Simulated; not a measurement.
# SnSe2: properties of a relaxed candidate, part 2 of 4

This session takes a relaxed cell of SnSe2 and sets out to compute bands, density of states and charges, tighten the relaxation, compute its phonons and get its elastic tensor.

DFT PBE+D3(BJ), scalar-relativistic, plane waves, PAW. Earlier steps stand in the parts before.

## 3. Tight relaxation for the response runs, on the response runs' mesh and smearing

File input.yaml:

```yaml
crystal:
  lattice:
    - [3.3192101872, -1.9158870033, 0.0204251257]
    - [3.3192101872, 1.9158870033, 0.0204251257]
    - [-2.271596169, 0.0, 6.1856026328]
  atoms:
    - { symbol: Sn, position: [0.5, 0.5, 0.5] }
    - { symbol: Se, position: [0.7468550367, 0.7468550367, 0.2431420939] }
    - { symbol: Se, position: [0.2531449633, 0.2531449633, 0.7568579061] }
basis:
  ecutwfc: 420
kpoints:
  mp_grid: { grid: [12, 12, 6] }
hamiltonian:
  xc: pbe
  dispersion: d3bj
scf:
  occupations: { method: gaussian, width: 0.01 }
output:
  forces: true
  stress: true
  eigenvalues: true
relax:
  adjacent_minimum: "off"
  f_tol: 0.001
  max_steps: 60
  cell: { stress_tol: 0.01 }
```

The run is started by

```console
dft run input.yaml --threads 1 --pin off --max-ram 2560MiB --backend cpu --events-out ev --progress --plain --runs-dir out
```

What it wrote:

```text
Warning: RAYON_NUM_THREADS=1 ignored (pool sized by the plan → 1); use --threads N
Engine: dft, aarch64-unknown-linux-gnu
Pseudopotentials: kind: paw
Pseudopotential: Sn, paw, valence charge 14, recommended cutoff 420 eV (normal), Sn.paw
Pseudopotential: Se, paw, valence charge 16, recommended cutoff 420 eV (normal), Se.paw
Functional definition: PBE
  parameter kappa = 0.804
  parameter beta = 0.06672455060314922
  exchange = pbe_x(kappa = kappa, mu = beta*pi^2/3)
  correlation = pbe_c(beta = beta)
Crystal: 3 atoms, lattice volume = 78.849 Å³
Basis set: ecut = 420 eV, 1523 PW (Γ), exchange–correlation on 54×54×90 points (8 copies of the dense FFT grid, shifted against one another)
Bands: 28, of which v1, the nominal top of the filled ones, is band 23 counted from 1 (22 counted from 0)
Symmetry: 4 space group operations
Space group: C2/m (ITA 12), of the structure as read, at distance tolerance 4.3e-5 Å
k-points: 242 of 864
Non-local potential: Sn, projectors of the file, l = 0: 2, l = 1: 2, l = 2: 2, l = 3: 2
Non-local potential: Se, projectors of the file, l = 0: 2, l = 1: 2, l = 2: 3, l = 3: 1
PAW form: soft (Blöchl's): semilocal exchange-correlation on the pseudo side does not see the compensation charge
PAW one-centre angular grid: Sn, 590 points (default); XC on 64 Gauss nodes
PAW one-centre angular grid: Se, 590 points (default); XC on 64 Gauss nodes
Initial density: superposition of atomic densities (neutral atoms: chi_scale 0, normalization atom), corrected by the library's trained network
Initial wavefunctions: pseudopotential atomic-orbital guess
Functional: x = pbe(κ = 0.804, μ = 0.2195149727645171), c = pbe(β = 0.06672455060314922)
SCF iter   1: F=—  HF=-16964.385262 eV  |F-HF|=—  |Δ(HF+E_count)|=         —  Δρ=1.49e-3  dr2=1.67e-3  ethr=1.77e-3  ⟨swp⟩=6.7  Hψ=30374  notcnv=0
preconditioner: auto → Resta (q_TF=auto, 2.494 Å⁻¹)  ε∞=2.8  [insulator: Δε(μ)=0.095 eV  Ē_g=16.018 eV  σ=0.010 eV  W_gap=1.00  n_scr=22 (ndim 8)  ℏωp=21.3 eV  f_vac=0.068  D(μ)=0.00/eV (n_scr^D=0)  ε∞_Penn≈2.8]
SCF iter   2: F=—  HF=-16964.384423 eV  |F-HF|=—  |Δ(HF+E_count)|=   8.40e-4  Δρ=7.28e-4  dr2=3.88e-4  ethr=3.62e-6  ⟨swp⟩=2.1  Hψ=15278  notcnv=0  defer=241
SCF iter   3: F=—  HF=-16964.384506 eV  |F-HF|=—  |Δ(HF+E_count)|=   8.37e-5  Δρ=3.31e-4  dr2=6.58e-5  ethr=8.42e-7  ⟨swp⟩=2.0  Hψ=13072  notcnv=0  defer=241
SCF iter   4: F=—  HF=-16964.384529 eV  |F-HF|=—  |Δ(HF+E_count)|=   2.31e-5  Δρ=1.03e-4  dr2=8.75e-6  ethr=1.43e-7  ⟨swp⟩=2.6  Hψ=10537  notcnv=0  defer=241
SCF iter   5: F=—  HF=-16964.384534 eV  |F-HF|=—  |Δ(HF+E_count)|=   4.61e-6  Δρ=2.33e-5  dr2=8.65e-7  ethr=1.90e-8  ⟨swp⟩=2.0  Hψ=9681  notcnv=0  defer=241
SCF iter   6: F=—  HF=-16964.384534 eV  |F-HF|=—  |Δ(HF+E_count)|=   5.52e-7  Δρ=9.94e-6  dr2=1.08e-7  ethr=1.88e-9  ⟨swp⟩=2.0  Hψ=12101  notcnv=0  defer=241
SCF iter   7: F=-16964.384535 eV  HF=-16964.384535 eV  |F-HF|=1.05e-8  |Δ(HF+E_count)|=   2.21e-7  Δρ=2.41e-6  dr2=5.37e-9  ethr=2.17e-10  ⟨swp⟩=8.1  Hψ=30438  notcnv=0
SCF 1 converged in 7 iterations: F = -16964.384535 eV  dr2 = 5.37e-9
relax step   1: F+E_penalty+E_count = -16964.38453468 eV  Δ(F+E_penalty+E_count) = +0.000e0 eV  max|allowed force component| = 1.226e-3 eV/Å  Δτ_max = 0.0000 Å  P = -0.000 GPa  Ω = 78.849 Å³  (7 SCF iters, dr2 threshold 1.00e-7 eV, accepted)
Crystal: 3 atoms, lattice volume = 78.848 Å³
Initial density: handed on by an earlier stage of this run
Initial wavefunctions: those handed on with the density
iter 1 solved again at ethr=8.98e-9 eV; its pass at ethr=3.10e-3 eV (dr2=4.13e-6 eV) is discarded
SCF iter   1: F=—  HF=-16964.384551 eV  |F-HF|=—  |Δ(HF+E_count)|=         —  Δρ=9.22e-5  dr2=4.11e-6  ethr=8.98e-9  ⟨swp⟩=3.0  Hψ=35909  notcnv=0
preconditioner: auto → Resta (q_TF=auto, 2.494 Å⁻¹)  ε∞=2.8  [insulator: Δε(μ)=0.085 eV  Ē_g=16.035 eV  σ=0.010 eV  W_gap=1.00  n_scr=22 (ndim 8)  ℏωp=21.3 eV  f_vac=0.071  D(μ)=0.00/eV (n_scr^D=0)  ε∞_Penn≈2.8]
SCF iter   2: F=—  HF=-16964.384548 eV  |F-HF|=—  |Δ(HF+E_count)|=   3.18e-6  Δρ=4.68e-5  dr2=1.07e-6  ethr=8.93e-9  ⟨swp⟩=1.0  Hψ=6777  notcnv=0
SCF iter   3: F=—  HF=-16964.384548 eV  |F-HF|=—  |Δ(HF+E_count)|=   1.18e-7  Δρ=5.79e-6  dr2=3.65e-8  ethr=2.33e-9  ⟨swp⟩=2.1  Hψ=9011  notcnv=0
SCF iter   4: F=—  HF=-16964.384548 eV  |F-HF|=—  |Δ(HF+E_count)|=   4.34e-9  Δρ=2.12e-6  dr2=5.17e-9  ethr=7.93e-11  ⟨swp⟩=2.1  Hψ=11987  notcnv=0
SCF iter   5: F=-16964.384548 eV  HF=-16964.384548 eV  |F-HF|=2.29e-10  |Δ(HF+E_count)|=  4.00e-11  Δρ=6.23e-7  dr2=3.17e-10  ethr=3.93e-12  ⟨swp⟩=5.0  Hψ=25140  notcnv=0
SCF 2 converged in 5 iterations: F = -16964.384548 eV  dr2 = 3.17e-10
relax step   2: F+E_penalty+E_count = -16964.38454771 eV  Δ(F+E_penalty+E_count) = -1.302e-5 eV  max|allowed force component| = 2.891e-3 eV/Å  Δτ_max = 0.0018 Å  P = -0.001 GPa  Ω = 78.848 Å³  energy of the carried Pulay correction = +2.295e-7 eV  (5 SCF iters, dr2 threshold 1.81e-9 eV, accepted)
Crystal: 3 atoms, lattice volume = 78.740 Å³
Basis set: ecut = 420 eV, 1521 PW (Γ), exchange–correlation on 54×54×90 points (8 copies of the dense FFT grid, shifted against one another)
iter 1 solved again at ethr=1.25e-7 eV; its pass at ethr=3.10e-3 eV (dr2=5.75e-5 eV) is discarded
SCF iter   1: F=—  HF=-16964.384580 eV  |F-HF|=—  |Δ(HF+E_count)|=         —  Δρ=3.12e-4  dr2=5.30e-5  ethr=1.25e-7  ⟨swp⟩=3.0  Hψ=35510  notcnv=0
preconditioner: auto → Resta (q_TF=auto, 2.495 Å⁻¹)  ε∞=2.8  [insulator: Δε(μ)=0.077 eV  Ē_g=16.035 eV  σ=0.010 eV  W_gap=1.00  n_scr=22 (ndim 8)  ℏωp=21.3 eV  f_vac=0.068  D(μ)=0.00/eV (n_scr^D=0)  ε∞_Penn≈2.8]
SCF iter   2: F=—  HF=-16964.384567 eV  |F-HF|=—  |Δ(HF+E_count)|=   1.37e-5  Δρ=1.50e-4  dr2=9.63e-6  ethr=1.15e-7  ⟨swp⟩=2.0  Hψ=7681  notcnv=0
SCF iter   3: F=—  HF=-16964.384566 eV  |F-HF|=—  |Δ(HF+E_count)|=   4.95e-7  Δρ=3.18e-5  dr2=6.67e-7  ethr=2.09e-8  ⟨swp⟩=3.0  Hψ=12342  notcnv=0
SCF iter   4: F=—  HF=-16964.384566 eV  |F-HF|=—  |Δ(HF+E_count)|=   1.77e-7  Δρ=8.98e-6  dr2=5.72e-8  ethr=1.45e-9  ⟨swp⟩=2.0  Hψ=12342  notcnv=0
SCF iter   5: F=—  HF=-16964.384566 eV  |F-HF|=—  |Δ(HF+E_count)|=   2.06e-8  Δρ=2.48e-6  dr2=4.60e-9  ethr=1.24e-10  ⟨swp⟩=2.0  Hψ=12342  notcnv=0
SCF iter   6: F=—  HF=-16964.384566 eV  |F-HF|=—  |Δ(HF+E_count)|=   3.74e-9  Δρ=7.82e-7  dr2=7.80e-10  ethr=1.14e-12  ⟨swp⟩=5.0  Hψ=25888  notcnv=0
SCF iter   7: F=-16964.384566 eV  HF=-16964.384566 eV  |F-HF|=1.13e-10  |Δ(HF+E_count)|=   1.42e-9  Δρ=2.36e-7  dr2=5.44e-11  ethr=1.14e-12  ⟨swp⟩=4.8  Hψ=24034  notcnv=0
SCF 3 converged in 7 iterations: F = -16964.384566 eV  dr2 = 5.44e-11
relax step   3: F+E_penalty+E_count = -16964.38456616 eV  Δ(F+E_penalty+E_count) = -1.845e-5 eV  max|allowed force component| = 9.238e-3 eV/Å  Δτ_max = 0.0060 Å  P = -0.016 GPa  Ω = 78.740 Å³  energy of the carried Pulay correction = +2.326e-5 eV  (7 SCF iters, dr2 threshold 5.22e-10 eV, rejected (line search))
Crystal: 3 atoms, lattice volume = 78.807 Å³
iter 1 solved again at ethr=4.24e-8 eV; its pass at ethr=3.10e-3 eV (dr2=1.95e-5 eV) is discarded
SCF iter   1: F=—  HF=-16964.384573 eV  |F-HF|=—  |Δ(HF+E_count)|=         —  Δρ=1.69e-4  dr2=1.77e-5  ethr=4.24e-8  ⟨swp⟩=2.9  Hψ=34613  notcnv=0
preconditioner: auto → Resta (q_TF=auto, 2.494 Å⁻¹)  ε∞=2.8  [insulator: Δε(μ)=0.086 eV  Ē_g=16.035 eV  σ=0.010 eV  W_gap=1.00  n_scr=22 (ndim 8)  ℏωp=21.3 eV  f_vac=0.070  D(μ)=0.00/eV (n_scr^D=0)  ε∞_Penn≈2.8]
SCF iter   2: F=—  HF=-16964.384568 eV  |F-HF|=—  |Δ(HF+E_count)|=   5.27e-6  Δρ=7.89e-5  dr2=2.72e-6  ethr=3.84e-8  ⟨swp⟩=2.0  Hψ=7759  notcnv=0
SCF iter   3: F=—  HF=-16964.384567 eV  |F-HF|=—  |Δ(HF+E_count)|=   1.10e-6  Δρ=1.98e-5  dr2=2.24e-7  ethr=5.91e-9  ⟨swp⟩=3.0  Hψ=12342  notcnv=0
SCF iter   4: F=—  HF=-16964.384567 eV  |F-HF|=—  |Δ(HF+E_count)|=   7.42e-8  Δρ=5.11e-6  dr2=1.94e-8  ethr=4.87e-10  ⟨swp⟩=2.0  Hψ=12342  notcnv=0
SCF iter   5: F=—  HF=-16964.384567 eV  |F-HF|=—  |Δ(HF+E_count)|=   7.40e-9  Δρ=1.52e-6  dr2=1.96e-9  ethr=4.22e-11  ⟨swp⟩=2.0  Hψ=12342  notcnv=0
SCF iter   6: F=—  HF=-16964.384567 eV  |F-HF|=—  |Δ(HF+E_count)|=   1.60e-9  Δρ=4.63e-7  dr2=2.91e-10  ethr=4.26e-12  ⟨swp⟩=2.0  Hψ=12342  notcnv=0
SCF iter   7: F=—  HF=-16964.384567 eV  |F-HF|=—  |Δ(HF+E_count)|=  5.49e-10  Δρ=1.42e-7  dr2=1.83e-11  ethr=1.00e-12  ⟨swp⟩=2.1  Hψ=8960  notcnv=0
SCF iter   8: F=—  HF=-16964.384567 eV  |F-HF|=—  |Δ(HF+E_count)|=  4.00e-11  Δρ=3.64e-8  dr2=1.22e-12  ethr=1.00e-12  ⟨swp⟩=5.0  Hψ=30134  notcnv=0
SCF iter   9: F=-16964.384567 eV  HF=-16964.384567 eV  |F-HF|=0.00e0  |Δ(HF+E_count)|=  3.64e-12  Δρ=8.91e-9  dr2=6.71e-14  ethr=1.00e-12  ⟨swp⟩=5.0  Hψ=25689  notcnv=0
SCF 4 converged in 9 iterations: F = -16964.384567 eV  dr2 = 6.71e-14
relax step   4: F+E_penalty+E_count = -16964.38456678 eV  Δ(F+E_penalty+E_count) = -1.907e-5 eV  max|allowed force component| = 4.269e-4 eV/Å  Δτ_max = 0.0030 Å  P = -0.000 GPa  Ω = 78.807 Å³  energy of the carried Pulay correction = +8.898e-6 eV  (9 SCF iters, accepted)
Initial wavefunctions: pseudopotential atomic-orbital guess (no wavefunctions were taken with the density)
iter 1 solved again at ethr=1.37e-7 eV; its pass at ethr=3.10e-3 eV (dr2=6.32e-5 eV) is discarded
SCF iter   1: F=—  HF=-16964.384427 eV  |F-HF|=—  |Δ(HF+E_count)|=         —  Δρ=8.36e-5  dr2=1.15e-7  ethr=1.37e-7  ⟨swp⟩=3.1  Hψ=47816  notcnv=0
SCF iter   2: F=—  HF=-16964.384525 eV  |F-HF|=—  |Δ(HF+E_count)|=   9.84e-5  Δρ=4.22e-5  dr2=2.90e-8  ethr=2.49e-10  ⟨swp⟩=2.1  Hψ=11398  notcnv=0
SCF iter   3: F=—  HF=-16964.384559 eV  |F-HF|=—  |Δ(HF+E_count)|=   3.40e-5  Δρ=8.66e-7  dr2=1.84e-10  ethr=6.30e-11  ⟨swp⟩=2.0  Hψ=8275  notcnv=0
SCF iter   4: F=—  HF=-16964.384559 eV  |F-HF|=—  |Δ(HF+E_count)|=   1.10e-8  Δρ=1.60e-7  dr2=2.21e-11  ethr=1.00e-12  ⟨swp⟩=2.0  Hψ=12342  notcnv=0
SCF iter   5: F=—  HF=-16964.384559 eV  |F-HF|=—  |Δ(HF+E_count)|=  9.09e-11  Δρ=5.25e-8  dr2=3.16e-12  ethr=1.00e-12  ⟨swp⟩=1.0  Hψ=6776  notcnv=0
SCF iter   6: F=-16964.384559 eV  HF=-16964.384559 eV  |F-HF|=3.64e-12  |Δ(HF+E_count)|=  1.09e-11  Δρ=2.19e-8  dr2=7.05e-13  ethr=1.00e-12  ⟨swp⟩=5.1  Hψ=25913  notcnv=0
SCF 5 converged in 6 iterations: F = -16964.384559 eV  dr2 = 7.05e-13
relax step   5: F+E_penalty+E_count = -16964.38455902 eV  Δ(F+E_penalty+E_count) = +7.759e-6 eV  max|allowed force component| = 4.202e-4 eV/Å  Δτ_max = 0.0000 Å  P = -0.000 GPa  Ω = 78.807 Å³  stress off target by 8.96e-3 GPa  SCF on the basis re-selected at this cell (its energy is not comparable with the rows above)  (6 SCF iters)
basis re-selected at this cell: Δ(F+E_penalty+E_count) = +7.759e-6 eV, ΔP = -0.000 GPa vs the last step (what re-selecting the basis moved, of the pressure what is left beyond the Pulay correction that the steps carried, after the strain that the cell walked since its last selection, with what the two solves' SCF thresholds leave and, on support functions, any second-order correction that the steps lacked; it is no measure of the basis error at this ecutwfc). This SCF's stress stands 8.96e-3 GPa from its target on what of the cell is left free (relax.cell.stress_tol is 1.00e-2 GPa) and its largest allowed force component is 4.20e-4 eV/Å (relax.f_tol is 1.00e-3 eV/Å): within both
SCF converged after 6 iterations
Free energy (F): -16964.384559 eV
Harris-Foulkes:  -16964.384559 eV  (|F-HF|=3.64e-12)
Internal energy: -16964.384559 eV  (E = F + TS)
E sigma→0 (E₀):  -16964.384559 eV
Fermi energy:    7.971725 eV
--- Per-component energies (eV) ---
  E_band       = -868.634262
  E_kinetic    = 424.483802
  E_local      = -6049.609273  (includes V_loc(G=0)·N_el)
  E_nonlocal   = -1222.405194
  E_hartree    = 3097.428812
  E_xc         = -589.611734
  E_vxc        = -291.032013  (∫ρ·V_xc dr)
  E_paw        = -7963.754914  (= ΣΔE_a)
  E_vpaw       = 75.071999  (= ΣTr[D̂ρ^β])
  E_aug_tail   = -0.001226  (compensation charges beyond the density's cutoff)
  E_ewald      = -4659.854831
  E_disp       = -1.060002  (pairwise vdW)
  E_smearing   = -0.000000  (= −TS)
  E_closure    = 0.000000  (closes the sum)
  Σ components = -16964.384559   (vs F -16964.384559, Δ=0.00e0)
--- Forces (eV/Å), atoms counted from 1 ---
  atom   1  Sn     0.00000000     0.00000000     0.00000000
  atom   2  Se    -0.00042018     0.00000000    -0.00019128
  atom   3  Se     0.00042018    -0.00000000     0.00019128
  max |Σ_I F_I| component: 5.42e-20 eV/Å
--- Stress (GPa, compression-positive) ---
       -0.000820       0.000000       0.007764
        0.000000      -0.002725      -0.000000
        0.007764      -0.000000       0.002802
  P = ⅓ Tr σ = -0.0002 GPa (-0.002 kbar)
--- Band table (eV; the first three rows and the last of 242) ---
  k-point 0: bands = ["-38.9535", "-38.9535", "-38.9535", "-38.9535", "-38.9264", "-38.9263", "-38.9258", "-38.9258", "-38.9158", "-38.9156", "-13.4015", "-13.4015", "-13.3678", "-13.3565", "-13.3565", "-5.8852", "-4.2796", "1.6491", "7.3284", "7.3300", "7.5283", "7.5297", "7.6894", "8.7471", "10.8879", "12.2820", "12.2821", "16.1268"]
  k-point 1: bands = ["-38.9535", "-38.9535", "-38.9535", "-38.9535", "-38.9263", "-38.9263", "-38.9259", "-38.9258", "-38.9157", "-38.9156", "-13.4015", "-13.4015", "-13.3678", "-13.3565", "-13.3565", "-5.8412", "-4.3691", "1.8371", "7.0099", "7.2620", "7.2625", "7.5962", "7.5964", "9.3464", "10.8946", "12.3056", "12.3061", "16.0584"]
  k-point 2: bands = ["-38.9536", "-38.9536", "-38.9535", "-38.9535", "-38.9262", "-38.9262", "-38.9260", "-38.9259", "-38.9157", "-38.9156", "-13.4015", "-13.4015", "-13.3677", "-13.3565", "-13.3565", "-5.7370", "-4.5598", "2.2670", "6.1126", "7.1775", "7.1777", "7.6809", "7.6818", "10.0488", "10.8932", "12.3560", "12.3576", "15.6864"]
  k-point 241: bands = ["-38.9535", "-38.9535", "-38.9530", "-38.9530", "-38.9262", "-38.9262", "-38.9262", "-38.9261", "-38.9154", "-38.9154", "-13.4498", "-13.3802", "-13.3790", "-13.3376", "-13.3354", "-4.2372", "-3.9739", "0.8365", "3.4790", "5.1401", "5.6060", "6.2595", "7.1359", "9.0064", "11.7068", "13.8986", "14.0514", "14.3270"]
--- Relaxed structure (4 steps of the walk, 3 accepted, 1 SCFs on fresh bases) ---
  F+E_penalty+E_count = -16964.38455902 eV   max|allowed force component| = 4.202e-4 eV/Å   (the final SCF, on the basis selected at the relaxed cell)
  cell:  # Å, volume = 78.8073 Å³
    - [3.319446383620365, -1.9164922027885734, 0.024733231092169086]
    - [3.319446383620365, 1.9164922027885734, 0.024733231092169086]
    - [-2.2636765614008874, 4.571062323005629e-19, 6.177027065059298]
  atoms:
    - { symbol: Sn, position: [0.5, 0.5, 0.4999999999999999] }
    - { symbol: Se, position: [0.7475032903518495, 0.7475032903518495, 0.2429821936107948] }
    - { symbol: Se, position: [0.2524967096481503, 0.2524967096481503, 0.7570178063892051] }
```

It took 2.1 min on 1 thread of Arm Neoverse V2, shared host; peak memory 0.67 GiB.

Relaxation path:

| step | E - E(step 1) (eV/cell) | largest force component (eV/Å) | pressure (GPa) | volume (Å³) |
| --- | --- | --- | --- | --- |
| 1 | 0.0000 | 0.0012 | 0.00 | 78.85 |
| 2 | 0.0000 | 0.0029 | 0.00 | 78.85 |
| 3 | 0.0000 | 0.0092 | -0.02 | 78.74 |
| 4 | 0.0000 | 0.0004 | 0.00 | 78.81 |
| 5 | 0.0000 | 0.0004 | 0.00 | 78.81 |

Step 1 is the start. Step 5 repeats the geometry before it on a plane-wave basis chosen anew for that cell, so its energy need not be comparable with the rows above. Step 3 was tried and not accepted.

Lengths and angles in the start's conventional setting:

|  | before | after | change |
| --- | --- | --- | --- |
| a (Å) | 6.639 | 6.639 | 0.0 % |
| b (Å) | 3.832 | 3.833 | 0.0 % |
| c (Å) | 6.590 | 6.579 | -0.2 % |
| β (°) | 109.81 | 109.70 | -0.1 % |
| volume (Å³/atom) | 26.28 | 26.27 | -0.1 % |
| shortest distance (Å) | 2.726 | 2.726 | 0.0 % |
| space group (0.01 Å) | C2/m | R-3m | changed |

The run keeps the 4 symmetry operations of the start, so it could not have lowered the symmetry.

## 4. Variant: dr2_threshold 1.0e-11

File input.yaml:

```yaml
crystal:
  lattice:
    - [3.3194463836, -1.9164922028, 0.0247332311]
    - [3.3194463836, 1.9164922028, 0.0247332311]
    - [-2.2636765614, 0.0, 6.1770270651]
  atoms:
    - { symbol: Sn, position: [0.5, 0.5, 0.5] }
    - { symbol: Se, position: [0.7475032904, 0.7475032904, 0.2429821936] }
    - { symbol: Se, position: [0.2524967096, 0.2524967096, 0.7570178064] }
basis:
  ecutwfc: 420
kpoints:
  mp_grid: { grid: [12, 12, 6] }
hamiltonian:
  xc: pbe
  dispersion: d3bj
scf:
  occupations: { method: gaussian, width: 0.01 }
  convergence: { dr2_threshold: 1.0e-11 }
output:
  forces: true
  eigenvalues: true
  stress: true
```

The run is started by

```console
dft run input.yaml --threads 1 --pin off --max-ram 2560MiB --backend cpu --events-out ev --progress --plain --runs-dir out
```

What it wrote, cut to the lines that bear on the results:

```text
Warning: RAYON_NUM_THREADS=1 ignored (pool sized by the plan → 1); use --threads N
[...]
[... 4 set-up lines as earlier in the session ...]
[...]
Crystal: 3 atoms, lattice volume = 78.807 Å³
[...]
Fermi energy:    7.971725 eV
[...]
--- Forces (eV/Å), atoms counted from 1 ---
  atom   1  Sn     0.00000000     0.00000000     0.00000000
  atom   2  Se    -0.00042018     0.00000000    -0.00019141
  atom   3  Se     0.00042018    -0.00000000     0.00019141
[...]
--- Stress (GPa, compression-positive) ---
       -0.000820       0.000000       0.007764
        0.000000      -0.002725      -0.000000
        0.007764      -0.000000       0.002803
  P = ⅓ Tr σ = -0.0002 GPa (-0.002 kbar)
--- Band table (eV; the first three rows and the last of 242) ---
[...]
```

Run time: 27 s. Hardware: 1 thread of Arm Neoverse V2, shared host; peak memory 0.62 GiB.

```csv
run,ending,energy change,pressure (GPa),gap (eV),force (eV/Å),cycles,time
step 3,converged,0,0.0,0.09,0.00,-,2.1 min
variant,converged,0.0 meV/atom,0.0,0.09,0.00,10,27 s
```

Same state: the changed convergence setting leaves the energy within 0.5 meV/atom.

(Part 2 of 4 ends here.)
